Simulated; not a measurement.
# YCo2B2: structure and electronic properties, part 2 of 4

Aim: for YCo2B2, relax cell and atoms and see whether it has a gap, which orbitals make up the states near it and how charge is shared.

DFT r2SCAN, scalar-relativistic, plane waves, PAW. Earlier steps stand in the parts before.

### 3 Rough relaxation on the coarse mesh

input.yaml reads:

```yaml
crystal:
  lattice:
    - [-1.7815, 1.7815, 4.665]
    - [1.7815, -1.7815, 4.665]
    - [1.7815, 1.7815, -4.665]
  atoms:
    - { symbol: "Y", position: [0.0, 0.0, 0.0] }
    - { symbol: Co, position: [0.75, 0.25, 0.5] }
    - { symbol: Co, position: [0.25, 0.75, 0.5] }
    - { symbol: B, position: [0.378, 0.378, 0.0] }
    - { symbol: B, position: [0.622, 0.622, 0.0] }
basis:
  ecutwfc: 500
kpoints:
  mp_grid: { grid: [8, 8, 8] }
hamiltonian:
  xc: r2scan
scf:
  occupations: { method: gaussian, width: 0.1 }
output:
  forces: true
  stress: true
  eigenvalues: true
relax:
  adjacent_minimum: "off"
  f_tol: 0.05
  max_steps: 80
  cell: { stress_tol: 0.5 }
```

The run is started by

```
$ dft run input.yaml --threads 1 --pin off --max-ram 2560MiB --backend cpu --events-out ev --progress --plain --runs-dir out
```

Log:

```text
Warning: RAYON_NUM_THREADS=1 ignored (pool sized by the plan → 1); use --threads N
basis.fft_grid_basis auto: the FFT boxes are laid along the combinations [[1, 0, 1], [0, 1, 1], [0, 0, 1]] of the cell's own vectors, 3.563, 3.563 and 5.302 Å long. The dense box has 27×27×40 points. Along the cell's own vectors, as sized, it would have 40×40×40, 2.19 times as many. Of the 16 symmetry operations that the crystal satisfies within crystal.symmetry.tolerance (time reversal apart; of a slab, those that keep its plane) the dense box along the cell's own vectors carries 16, and the one as laid loses 12 of those. basis.fft_grid_basis: typed keeps the cell's own vectors: state it where this run's energies or levels are differenced outside the engine with another run's, or held beside a run that keeps those vectors.
Engine: dft, aarch64-unknown-linux-gnu
Pseudopotentials: kind: paw
Pseudopotential: Y, paw, valence charge 11, recommended cutoff 500 eV (meta_gga), Y.paw
Pseudopotential: Co, paw, valence charge 17, recommended cutoff 500 eV (meta_gga), Co.paw
Pseudopotential: B, paw, valence charge 3, recommended cutoff 500 eV (meta_gga), B.paw
Functional definition: r2SCAN
  parameter k0 = 0.174
  parameter k1 = 0.065
  parameter a1 = 4.9479
  exchange = r2scan_x(k0 = k0, k1 = k1, a1 = a1)
  correlation = r2scan_c
Crystal: 5 atoms, lattice volume = 59.222 Å³
Basis set: ecut = 500 eV, 1517 PW (Γ), FFT grids on a1+a3, a2+a3, a3, exchange–correlation on 108×108×160 points (64 copies of the dense FFT grid, shifted against one another)
Bands: 31, of which v1, the nominal top of the filled ones, is band 26 counted from 1 (25 counted from 0)
Symmetry: 16 space group operations
Space group: I4/mmm (ITA 139), of the structure as read, at distance tolerance 3.9e-5 Å
k-points: 59 of 512
Non-local potential: Y, projectors of the file, l = 0: 3, l = 1: 2, l = 2: 2, l = 3: 1
Non-local potential: Co, projectors of the file, l = 0: 3, l = 1: 2, l = 2: 3, l = 3: 1
Non-local potential: B, projectors of the file, l = 0: 2, l = 1: 2, l = 2: 1
PAW form: soft (Blöchl's): semilocal exchange-correlation on the pseudo side does not see the compensation charge
PAW frozen core: Y, regenerated for the run's functional (the file was generated under x = pbe(κ = 0.804, μ = 0.2195149727645171), c = pbe(β = 0.06672455060314922))
PAW frozen core: Co, regenerated for the run's functional (the file was generated under x = pbe(κ = 0.804, μ = 0.2195149727645171), c = pbe(β = 0.06672455060314922))
PAW frozen core: B, regenerated for the run's functional (the file was generated under x = pbe(κ = 0.804, μ = 0.2195149727645171), c = pbe(β = 0.06672455060314922))
PAW one-centre angular grid: Y, 590 points (default); XC on 160 Gauss nodes
PAW one-centre angular grid: Co, 590 points (default); XC on 160 Gauss nodes
PAW one-centre angular grid: B, 302 points (default); XC on 160 Gauss nodes
Initial density: superposition of atomic densities (neutral atoms: chi_scale 0, normalization atom), corrected by the library's trained network
Initial wavefunctions: pseudopotential atomic-orbital guess
Functional: x = r2scan, c = r2scan; τ floored in thin density (d = 2e-4 eV/Å³)
SCF iter   1: F=—  HF=-14437.820503 eV  |F-HF|=—  |Δ(HF+E_count)|=         —  Δρ=3.21e-2  dr2=6.23e-1  dr2_τ=1.76e-1  ethr=1.77e-3  ⟨swp⟩=5.8  Hψ=7011  notcnv=0
preconditioner: auto → Kerker (q_TF=auto, 2.661 Å⁻¹)  [metal: Δε(μ)=0.029 eV  Ē_g=9.236 eV  σ=0.100 eV  W_gap=0.16  n_scr=14 (ndim 8)  ℏωp=27.7 eV  f_vac=0.000  D(μ)=2.28/eV (n_scr^D=14)]
SCF iter   2: F=—  HF=-14437.988109 eV  |F-HF|=—  |Δ(HF+E_count)|=   1.68e-1  Δρ=3.94e-2  dr2=5.82e-1  dr2_τ=7.46e-3  ethr=1.22e-3  ⟨swp⟩=2.2  Hψ=3106  notcnv=0  defer=57
SCF iter   3: F=—  HF=-14437.930512 eV  |F-HF|=—  |Δ(HF+E_count)|=   5.76e-2  Δρ=4.98e-3  dr2=3.05e-2  dr2_τ=1.99e-3  ethr=1.14e-3  ⟨swp⟩=2.0  Hψ=2501  notcnv=0  defer=57
SCF iter   4: F=—  HF=-14437.925854 eV  |F-HF|=—  |Δ(HF+E_count)|=   4.66e-3  Δρ=7.69e-3  dr2=2.23e-2  dr2_τ=4.69e-4  ethr=5.98e-5  ⟨swp⟩=2.2  Hψ=3139  notcnv=0  defer=55
SCF iter   5: F=—  HF=-14437.925555 eV  |F-HF|=—  |Δ(HF+E_count)|=   2.99e-4  Δρ=1.69e-3  dr2=1.82e-3  dr2_τ=1.98e-4  ethr=4.37e-5  ⟨swp⟩=2.1  Hψ=2096  notcnv=0  defer=53
SCF iter   6: F=—  HF=-14437.925641 eV  |F-HF|=—  |Δ(HF+E_count)|=   8.60e-5  Δρ=1.91e-3  dr2=2.16e-3  dr2_τ=1.83e-5  ethr=3.56e-6  ⟨swp⟩=2.0  Hψ=2616  notcnv=0  defer=51
SCF iter   7: F=—  HF=-14437.925533 eV  |F-HF|=—  |Δ(HF+E_count)|=   1.08e-4  Δρ=4.56e-4  dr2=1.21e-4  dr2_τ=3.18e-6  ethr=3.56e-6  ⟨swp⟩=1.4  Hψ=1833  notcnv=0  defer=51
SCF iter   8: F=—  HF=-14437.925535 eV  |F-HF|=—  |Δ(HF+E_count)|=   2.50e-6  Δρ=4.67e-5  dr2=1.81e-6  dr2_τ=7.21e-8  ethr=2.37e-7  ⟨swp⟩=1.8  Hψ=1956  notcnv=0  defer=51
SCF iter   9: F=—  HF=-14437.925540 eV  |F-HF|=—  |Δ(HF+E_count)|=   4.19e-6  Δρ=3.22e-5  dr2=5.86e-7  dr2_τ=9.28e-9  ethr=3.56e-9  ⟨swp⟩=2.0  Hψ=2508  notcnv=0  defer=51
SCF iter  10: F=-14437.925540 eV  HF=-14437.925540 eV  |F-HF|=4.73e-10  |Δ(HF+E_count)|=   3.18e-8  Δρ=3.63e-6  dr2=6.98e-9  dr2_τ=1.07e-9  ethr=1.96e-10  ⟨swp⟩=6.7  Hψ=8114  notcnv=0
SCF 1 converged in 10 iterations: F = -14437.925540 eV  dr2 = 6.98e-9
relax step   1: F+E_penalty+E_count = -14437.92553970 eV  Δ(F+E_penalty+E_count) = +0.000e0 eV  max|allowed force component| = 1.683e0 eV/Å  Δτ_max = 0.0000 Å  P = -11.570 GPa  Ω = 59.222 Å³  (10 SCF iters, dr2 threshold 1.00e-7 eV, accepted)
Crystal: 5 atoms, lattice volume = 56.400 Å³
Basis set: ecut = 500 eV, 1453 PW (Γ), FFT grids on a1+a3, a2+a3, a3, exchange–correlation on 108×108×160 points (64 copies of the dense FFT grid, shifted against one another)
Initial density: handed on by an earlier stage of this run
Initial wavefunctions: those handed on with the density
iter 1 solved again at ethr=1.16e-4 eV; its pass at ethr=3.10e-3 eV (dr2=5.90e-2 eV) is discarded
SCF iter   1: F=—  HF=-14437.992361 eV  |F-HF|=—  |Δ(HF+E_count)|=         —  Δρ=1.25e-2  dr2=5.91e-2  dr2_τ=3.19e-1  ethr=1.16e-4  ⟨swp⟩=1.1  Hψ=10914  notcnv=0
preconditioner: auto → Kerker (q_TF=auto, 2.683 Å⁻¹)  [metal: Δε(μ)=0.017 eV  Ē_g=9.526 eV  σ=0.100 eV  W_gap=0.10  n_scr=14 (ndim 8)  ℏωp=28.4 eV  f_vac=0.000  D(μ)=1.94/eV (n_scr^D=10)]
SCF iter   2: F=—  HF=-14438.220622 eV  |F-HF|=—  |Δ(HF+E_count)|=   2.28e-1  Δρ=1.36e-2  dr2=1.07e-1  dr2_τ=5.01e-4  ethr=1.16e-4  ⟨swp⟩=2.1  Hψ=3660  notcnv=0
SCF iter   3: F=—  HF=-14438.213685 eV  |F-HF|=—  |Δ(HF+E_count)|=   6.94e-3  Δρ=5.31e-3  dr2=1.64e-2  dr2_τ=3.47e-4  ethr=1.16e-4  ⟨swp⟩=2.1  Hψ=2684  notcnv=0
SCF iter   4: F=—  HF=-14438.210524 eV  |F-HF|=—  |Δ(HF+E_count)|=   3.16e-3  Δρ=1.70e-3  dr2=5.13e-3  dr2_τ=5.63e-5  ethr=3.22e-5  ⟨swp⟩=2.2  Hψ=2510  notcnv=0
SCF iter   5: F=—  HF=-14438.209681 eV  |F-HF|=—  |Δ(HF+E_count)|=   8.44e-4  Δρ=7.71e-4  dr2=3.32e-4  dr2_τ=1.77e-5  ethr=1.01e-5  ⟨swp⟩=1.6  Hψ=2365  notcnv=0
SCF iter   6: F=—  HF=-14438.209776 eV  |F-HF|=—  |Δ(HF+E_count)|=   9.52e-5  Δρ=1.33e-3  dr2=6.54e-4  dr2_τ=7.72e-6  ethr=6.52e-7  ⟨swp⟩=2.0  Hψ=2530  notcnv=0
SCF iter   7: F=—  HF=-14438.209725 eV  |F-HF|=—  |Δ(HF+E_count)|=   5.10e-5  Δρ=1.28e-4  dr2=1.12e-5  dr2_τ=1.89e-7  ethr=6.52e-7  ⟨swp⟩=2.0  Hψ=2397  notcnv=0
SCF iter   8: F=—  HF=-14438.209727 eV  |F-HF|=—  |Δ(HF+E_count)|=   2.25e-6  Δρ=1.16e-4  dr2=7.15e-6  dr2_τ=1.89e-7  ethr=2.20e-8  ⟨swp⟩=2.4  Hψ=3011  notcnv=0
SCF iter   9: F=—  HF=-14438.209728 eV  |F-HF|=—  |Δ(HF+E_count)|=   2.44e-7  Δρ=6.42e-5  dr2=1.50e-6  dr2_τ=4.13e-8  ethr=1.40e-8  ⟨swp⟩=2.0  Hψ=2335  notcnv=0
SCF iter  10: F=-14438.209728 eV  HF=-14438.209728 eV  |F-HF|=1.95e-8  |Δ(HF+E_count)|=   6.15e-8  Δρ=9.22e-6  dr2=4.05e-8  dr2_τ=3.21e-9  ethr=9.80e-10  ⟨swp⟩=6.8  Hψ=7998  notcnv=0
the search or the solves at the SCF's close seem to have found levels that the self-consistency loop had missed (the run counts 1). By its estimate they hold under 1e-12 electrons; where the run keeps them, the occupations were computed again with them
SCF 2 converged in 10 iterations: F = -14438.209728 eV  dr2 = 4.05e-8
relax step   2: F+E_penalty+E_count = -14438.20972751 eV  Δ(F+E_penalty+E_count) = -2.842e-1 eV  max|allowed force component| = 1.183e0 eV/Å  Δτ_max = 0.0441 Å  P = -2.917 GPa  Ω = 56.400 Å³  energy of the carried Pulay correction = +1.542e-3 eV  (10 SCF iters, dr2 threshold 5.00e-7 eV, accepted)
Crystal: 5 atoms, lattice volume = 55.982 Å³
Basis set: ecut = 500 eV, 1421 PW (Γ), FFT grids on a1+a3, a2+a3, a3, exchange–correlation on 108×108×160 points (64 copies of the dense FFT grid, shifted against one another)
iter 1 solved again at ethr=1.20e-4 eV; its pass at ethr=3.10e-3 eV (dr2=6.10e-2 eV) is discarded
SCF iter   1: F=—  HF=-14438.370959 eV  |F-HF|=—  |Δ(HF+E_count)|=         —  Δρ=8.49e-3  dr2=5.80e-2  dr2_τ=2.72e-2  ethr=1.20e-4  ⟨swp⟩=1.1  Hψ=8646  notcnv=0
preconditioner: auto → Kerker (q_TF=auto, 2.686 Å⁻¹)  [metal: Δε(μ)=0.065 eV  Ē_g=9.657 eV  σ=0.100 eV  W_gap=0.35  n_scr=14 (ndim 8)  ℏωp=28.5 eV  f_vac=0.000  D(μ)=1.41/eV (n_scr^D=10)]
SCF iter   2: F=—  HF=-14438.373309 eV  |F-HF|=—  |Δ(HF+E_count)|=   2.35e-3  Δρ=5.88e-3  dr2=1.83e-2  dr2_τ=4.50e-4  ethr=1.14e-4  ⟨swp⟩=2.2  Hψ=2440  notcnv=0
SCF iter   3: F=—  HF=-14438.372783 eV  |F-HF|=—  |Δ(HF+E_count)|=   5.26e-4  Δρ=8.16e-3  dr2=4.16e-2  dr2_τ=1.59e-4  ethr=3.60e-5  ⟨swp⟩=2.0  Hψ=2885  notcnv=0  recentre
SCF iter   4: F=—  HF=-14438.368899 eV  |F-HF|=—  |Δ(HF+E_count)|=   3.88e-3  Δρ=2.03e-3  dr2=3.60e-3  dr2_τ=3.41e-5  ethr=3.60e-5  ⟨swp⟩=2.0  Hψ=2668  notcnv=0
SCF iter   5: F=—  HF=-14438.367907 eV  |F-HF|=—  |Δ(HF+E_count)|=   9.92e-4  Δρ=1.22e-3  dr2=5.49e-4  dr2_τ=2.97e-5  ethr=7.06e-6  ⟨swp⟩=2.0  Hψ=2601  notcnv=0
SCF iter   6: F=—  HF=-14438.367887 eV  |F-HF|=—  |Δ(HF+E_count)|=   1.96e-5  Δρ=1.79e-4  dr2=1.86e-5  dr2_τ=3.17e-6  ethr=1.08e-6  ⟨swp⟩=2.4  Hψ=2601  notcnv=0
SCF iter   7: F=—  HF=-14438.367889 eV  |F-HF|=—  |Δ(HF+E_count)|=   1.68e-6  Δρ=2.29e-4  dr2=2.36e-5  dr2_τ=5.45e-7  ethr=3.64e-8  ⟨swp⟩=2.2  Hψ=3086  notcnv=0
SCF iter   8: F=-14438.367888 eV  HF=-14438.367888 eV  |F-HF|=1.04e-7  |Δ(HF+E_count)|=   7.18e-7  Δρ=3.43e-5  dr2=3.88e-7  dr2_τ=9.60e-9  ethr=9.80e-10  ⟨swp⟩=5.1  Hψ=9460  notcnv=0
SCF 3 converged in 8 iterations: F = -14438.367888 eV  dr2 = 3.88e-7
relax step   3: F+E_penalty+E_count = -14438.36788834 eV  Δ(F+E_penalty+E_count) = -1.582e-1 eV  max|allowed force component| = 7.766e-1 eV/Å  Δτ_max = 0.0839 Å  P = +0.861 GPa  Ω = 55.982 Å³  energy of the carried Pulay correction = +1.778e-3 eV  (8 SCF iters, dr2 threshold 5.00e-7 eV, accepted)
[... 14 lines left out ...]
relax step   4: F+E_penalty+E_count = -14438.55758475 eV  Δ(F+E_penalty+E_count) = -1.897e-1 eV  max|allowed force component| = 4.209e-1 eV/Å  Δτ_max = 0.1929 Å  P = +5.017 GPa  Ω = 57.303 Å³  energy of the carried Pulay correction = +1.041e-3 eV  (9 SCF iters, dr2 threshold 5.00e-7 eV, accepted)
[... 13 lines left out ...]
relax step   5: F+E_penalty+E_count = -14438.59853324 eV  Δ(F+E_penalty+E_count) = -4.095e-2 eV  max|allowed force component| = 3.701e-2 eV/Å  Δτ_max = 0.0260 Å  P = +0.619 GPa  Ω = 58.390 Å³  energy of the carried Pulay correction = +4.473e-4 eV  (9 SCF iters, dr2 threshold 5.00e-7 eV, accepted)
[... 12 lines left out ...]
relax step   6: F+E_penalty+E_count = -14438.59936632 eV  Δ(F+E_penalty+E_count) = -8.331e-4 eV  max|allowed force component| = 2.685e-2 eV/Å  Δτ_max = 0.0121 Å  P = +0.059 GPa  Ω = 58.767 Å³  energy of the carried Pulay correction = +2.440e-4 eV  (7 SCF iters, dr2 threshold 5.00e-7 eV, accepted)
Initial wavefunctions: pseudopotential atomic-orbital guess (no wavefunctions were taken with the density)
iter 1 solved again at ethr=1.31e-7 eV; its pass at ethr=3.10e-3 eV (dr2=6.67e-5 eV) is discarded
SCF iter   1: F=—  HF=-14438.599206 eV  |F-HF|=—  |Δ(HF+E_count)|=         —  Δρ=6.56e-5  dr2=3.98e-7  dr2_τ=7.11e-7  ethr=1.31e-7  ⟨swp⟩=3.9  Hψ=11915  notcnv=0
preconditioner: auto → Kerker (q_TF=auto, 2.665 Å⁻¹)  [metal: Δε(μ)=0.026 eV  Ē_g=9.670 eV  σ=0.100 eV  W_gap=0.15  n_scr=16 (ndim 8)  ℏωp=27.8 eV  f_vac=0.000  D(μ)=1.49/eV (n_scr^D=10)]
SCF iter   2: F=—  HF=-14438.599214 eV  |F-HF|=—  |Δ(HF+E_count)|=   7.53e-6  Δρ=6.52e-5  dr2=1.73e-6  dr2_τ=1.57e-7  ethr=7.80e-10  ⟨swp⟩=2.0  Hψ=3315  notcnv=0
SCF iter   3: F=—  HF=-14438.599215 eV  |F-HF|=—  |Δ(HF+E_count)|=   1.16e-6  Δρ=2.87e-5  dr2=1.21e-7  dr2_τ=8.06e-8  ethr=7.80e-10  ⟨swp⟩=2.0  Hψ=2567  notcnv=0
SCF iter   4: F=—  HF=-14438.599216 eV  |F-HF|=—  |Δ(HF+E_count)|=   1.25e-6  Δρ=1.19e-5  dr2=3.53e-8  dr2_τ=7.25e-9  ethr=2.38e-10  ⟨swp⟩=2.0  Hψ=2567  notcnv=0
SCF iter   5: F=-14438.599216 eV  HF=-14438.599216 eV  |F-HF|=3.71e-9  |Δ(HF+E_count)|=   7.98e-8  Δρ=1.70e-6  dr2=8.53e-10  dr2_τ=2.97e-10  ethr=9.80e-12  ⟨swp⟩=3.7  Hψ=7833  notcnv=0
SCF 7 converged in 5 iterations: F = -14438.599216 eV  dr2 = 8.53e-10
relax step   7: F+E_penalty+E_count = -14438.59921629 eV  Δ(F+E_penalty+E_count) = +1.500e-4 eV  max|allowed force component| = 2.690e-2 eV/Å  Δτ_max = 0.0000 Å  P = +0.050 GPa  Ω = 58.767 Å³  stress off target by 9.85e-2 GPa  SCF on the basis re-selected at this cell (its energy is not comparable with the rows above)  (5 SCF iters)
basis re-selected at this cell: Δ(F+E_penalty+E_count) = +1.500e-4 eV, ΔP = -0.008 GPa vs the last step (what re-selecting the basis moved, of the pressure what is left beyond the Pulay correction that the steps carried, after the strain that the cell walked since its last selection, with what the two solves' SCF thresholds leave and, on support functions, any second-order correction that the steps lacked; it is no measure of the basis error at this ecutwfc). This SCF's stress stands 9.85e-2 GPa from its target on what of the cell is left free (relax.cell.stress_tol is 5.00e-1 GPa) and its largest allowed force component is 2.69e-2 eV/Å (relax.f_tol is 5.00e-2 eV/Å): within both
SCF converged after 5 iterations
Free energy (F): -14438.599216 eV
Harris-Foulkes:  -14438.599216 eV  (|F-HF|=3.71e-9)
Internal energy: -14438.591751 eV  (E = F + TS)
E sigma→0 (E₀):  -14438.595484 eV
Entropy (-TS):   -0.007465 eV (-1.493 meV/atom)
Fermi energy:    14.684018 eV
--- Per-component energies (eV) ---
  E_band       = -693.131491
  E_kinetic    = 1319.892476
  E_local      = -8522.897757  (includes V_loc(G=0)·N_el)
  E_nonlocal   = 978.929708
  E_hartree    = 3662.474974
  E_xc         = -550.709149
  E_vxc        = -771.610120  (∫ρ·V_xc dr)
  E_paw        = -6047.429725  (= ΣΔE_a)
  E_vpaw       = -1068.509216  (= ΣTr[D̂ρ^β])
  E_aug_tail   = 0.000065  (compensation charges beyond the density's cutoff)
  E_vtau       = 46.112302  (kinetic-family band-sum trace: ∫τ·v_τ [+ j·A + Jᵃ·Aᵃ] dr)
  E_ewald      = -5278.071093
  E_core_change = -0.781250  (= ΣΔE_core)
  E_smearing   = -0.007465  (= −TS)
  E_closure    = 0.000000  (closes the sum)
  Σ components = -14438.599216   (vs F -14438.599216, Δ=0.00e0)
--- Forces (eV/Å), atoms counted from 1 ---
  atom   1  Y      0.00000000     0.00000000     0.00000000
  atom   2  Co     0.00000000     0.00000000     0.00000000
  atom   3  Co     0.00000000     0.00000000     0.00000000
  atom   4  B      0.00000000     0.00000000     0.02689754
  atom   5  B      0.00000000     0.00000000    -0.02689754
  max |Σ_I F_I| component: 3.16e-30 eV/Å
--- Stress (GPa, compression-positive) ---
        0.098496      -0.000000       0.000000
       -0.000000       0.098496      -0.000000
       -0.000000       0.000000      -0.046281
  P = ⅓ Tr σ = 0.0502 GPa (0.502 kbar)
--- Band table (eV; the first three rows and the last of 59) ---
  k-point 0: bands = ["-83.9393", "-83.9023", "-45.9271", "-45.9271", "-45.7621", "-45.7621", "-45.6104", "-45.5713", "-29.0682", "-8.4415", "-8.3177", "-8.3177", "3.4401", "7.3431", "9.2286", "10.8513", "10.8513", "11.1692", "11.5911", "12.3613", "12.3613", "13.4832", "13.9292", "14.1678", "14.1678", "14.3277", "14.8069", "15.0351", "19.5067", "19.5067", "19.7385"]
  k-point 1: bands = ["-83.9366", "-83.9049", "-45.9305", "-45.9006", "-45.7899", "-45.7596", "-45.6075", "-45.5741", "-29.0596", "-8.4268", "-8.3780", "-8.3661", "3.8407", "7.3808", "9.5772", "10.5033", "11.0060", "11.3541", "11.4089", "11.6642", "12.7409", "13.3409", "13.6960", "13.7810", "14.0355", "14.4400", "14.9857", "15.3964", "17.5621", "19.7621", "20.3005"]
  k-point 2: bands = ["-83.9299", "-83.9114", "-45.9388", "-45.8567", "-45.8362", "-45.7534", "-45.6006", "-45.5810", "-29.0391", "-8.5064", "-8.4812", "-8.3922", "4.9142", "7.5066", "9.5494", "10.2174", "10.7931", "11.3303", "11.4007", "11.6885", "12.8908", "12.9894", "13.2913", "13.6193", "13.6914", "14.2548", "15.3083", "15.6012", "16.3269", "20.1689", "20.2170"]
  k-point 58: bands = ["-83.9393", "-83.9023", "-45.9271", "-45.9271", "-45.7621", "-45.7621", "-45.6105", "-45.5712", "-29.0666", "-8.4876", "-8.3164", "-8.3164", "4.3342", "6.2487", "9.0411", "10.5960", "10.5960", "11.1883", "11.4814", "12.3874", "12.3874", "12.5655", "13.9315", "14.9243", "14.9243", "15.0351", "15.9820", "16.2738", "18.4995", "18.9109", "18.9109"]
--- Relaxed structure (6 steps of the walk, 6 accepted, 1 SCFs on fresh bases) ---
  F+E_penalty+E_count = -14438.59921629 eV   max|allowed force component| = 2.690e-2 eV/Å   (the final SCF, on the basis selected at the relaxed cell)
  cell:  # Å, volume = 58.7666 Å³
    - [-1.7643594026650957, 1.7643594026650957, 4.719501730860541]
    - [1.7643594026650957, -1.7643594026650957, 4.719501730860541]
    - [1.7643594026650957, 1.7643594026650957, -4.719501730860541]
  atoms:
    - { symbol: Y, position: [2.9748741281488653e-19, 2.974874128148879e-19, 6.526972797775994e-34] }
    - { symbol: Co, position: [0.75, 0.25000000000000006, 0.5] }
    - { symbol: Co, position: [0.25000000000000006, 0.75, 0.5] }
    - { symbol: B, position: [0.3450898668729403, 0.3450898668729403, 3.807142303305381e-33] }
    - { symbol: B, position: [0.6549101331270598, 0.6549101331270598, 1.875119693759207e-33] }
```

Run time: 1.8 min. Hardware: 1 thread of Arm Neoverse V2, shared host; peak memory 0.55 GiB.

The steps of the relaxation:

```
step  E - E(step 1) (eV/cell)  largest force component (eV/Å)  pressure (GPa)  volume (Å³)
   1                   0.0000                          1.6834          -11.57        59.22
   2                  -0.2842                          1.1827           -2.92        56.40
   3                  -0.4423                          0.7766            0.86        55.98
   4                  -0.6320                          0.4209            5.02        57.30
   5                  -0.6730                          0.0370            0.62        58.39
   6                  -0.6738                          0.0268            0.06        58.77
   7                  -0.6737                          0.0269            0.05        58.77
```

Step 1 is the start. Step 7 repeats the geometry before it on a plane-wave basis chosen anew for that cell, so its energy need not be comparable with the rows above.

Lengths and angles in the start's conventional setting:

|  | before | after | change |
| --- | --- | --- | --- |
| a (Å) | 3.563 | 3.529 | -1.0 % |
| b (Å) | 3.563 | 3.529 | -1.0 % |
| c (Å) | 9.330 | 9.439 | +1.2 % |
| volume (Å³/atom) | 11.84 | 11.75 | -0.8 % |
| shortest distance (Å) | 2.145 | 1.980 | -7.7 % |
| space group (0.01 Å) | I4/mmm | I4/mmm | same |

The run keeps the 16 symmetry operations of the start, so it could not have lowered the symmetry.

[end of part 2 of 4]
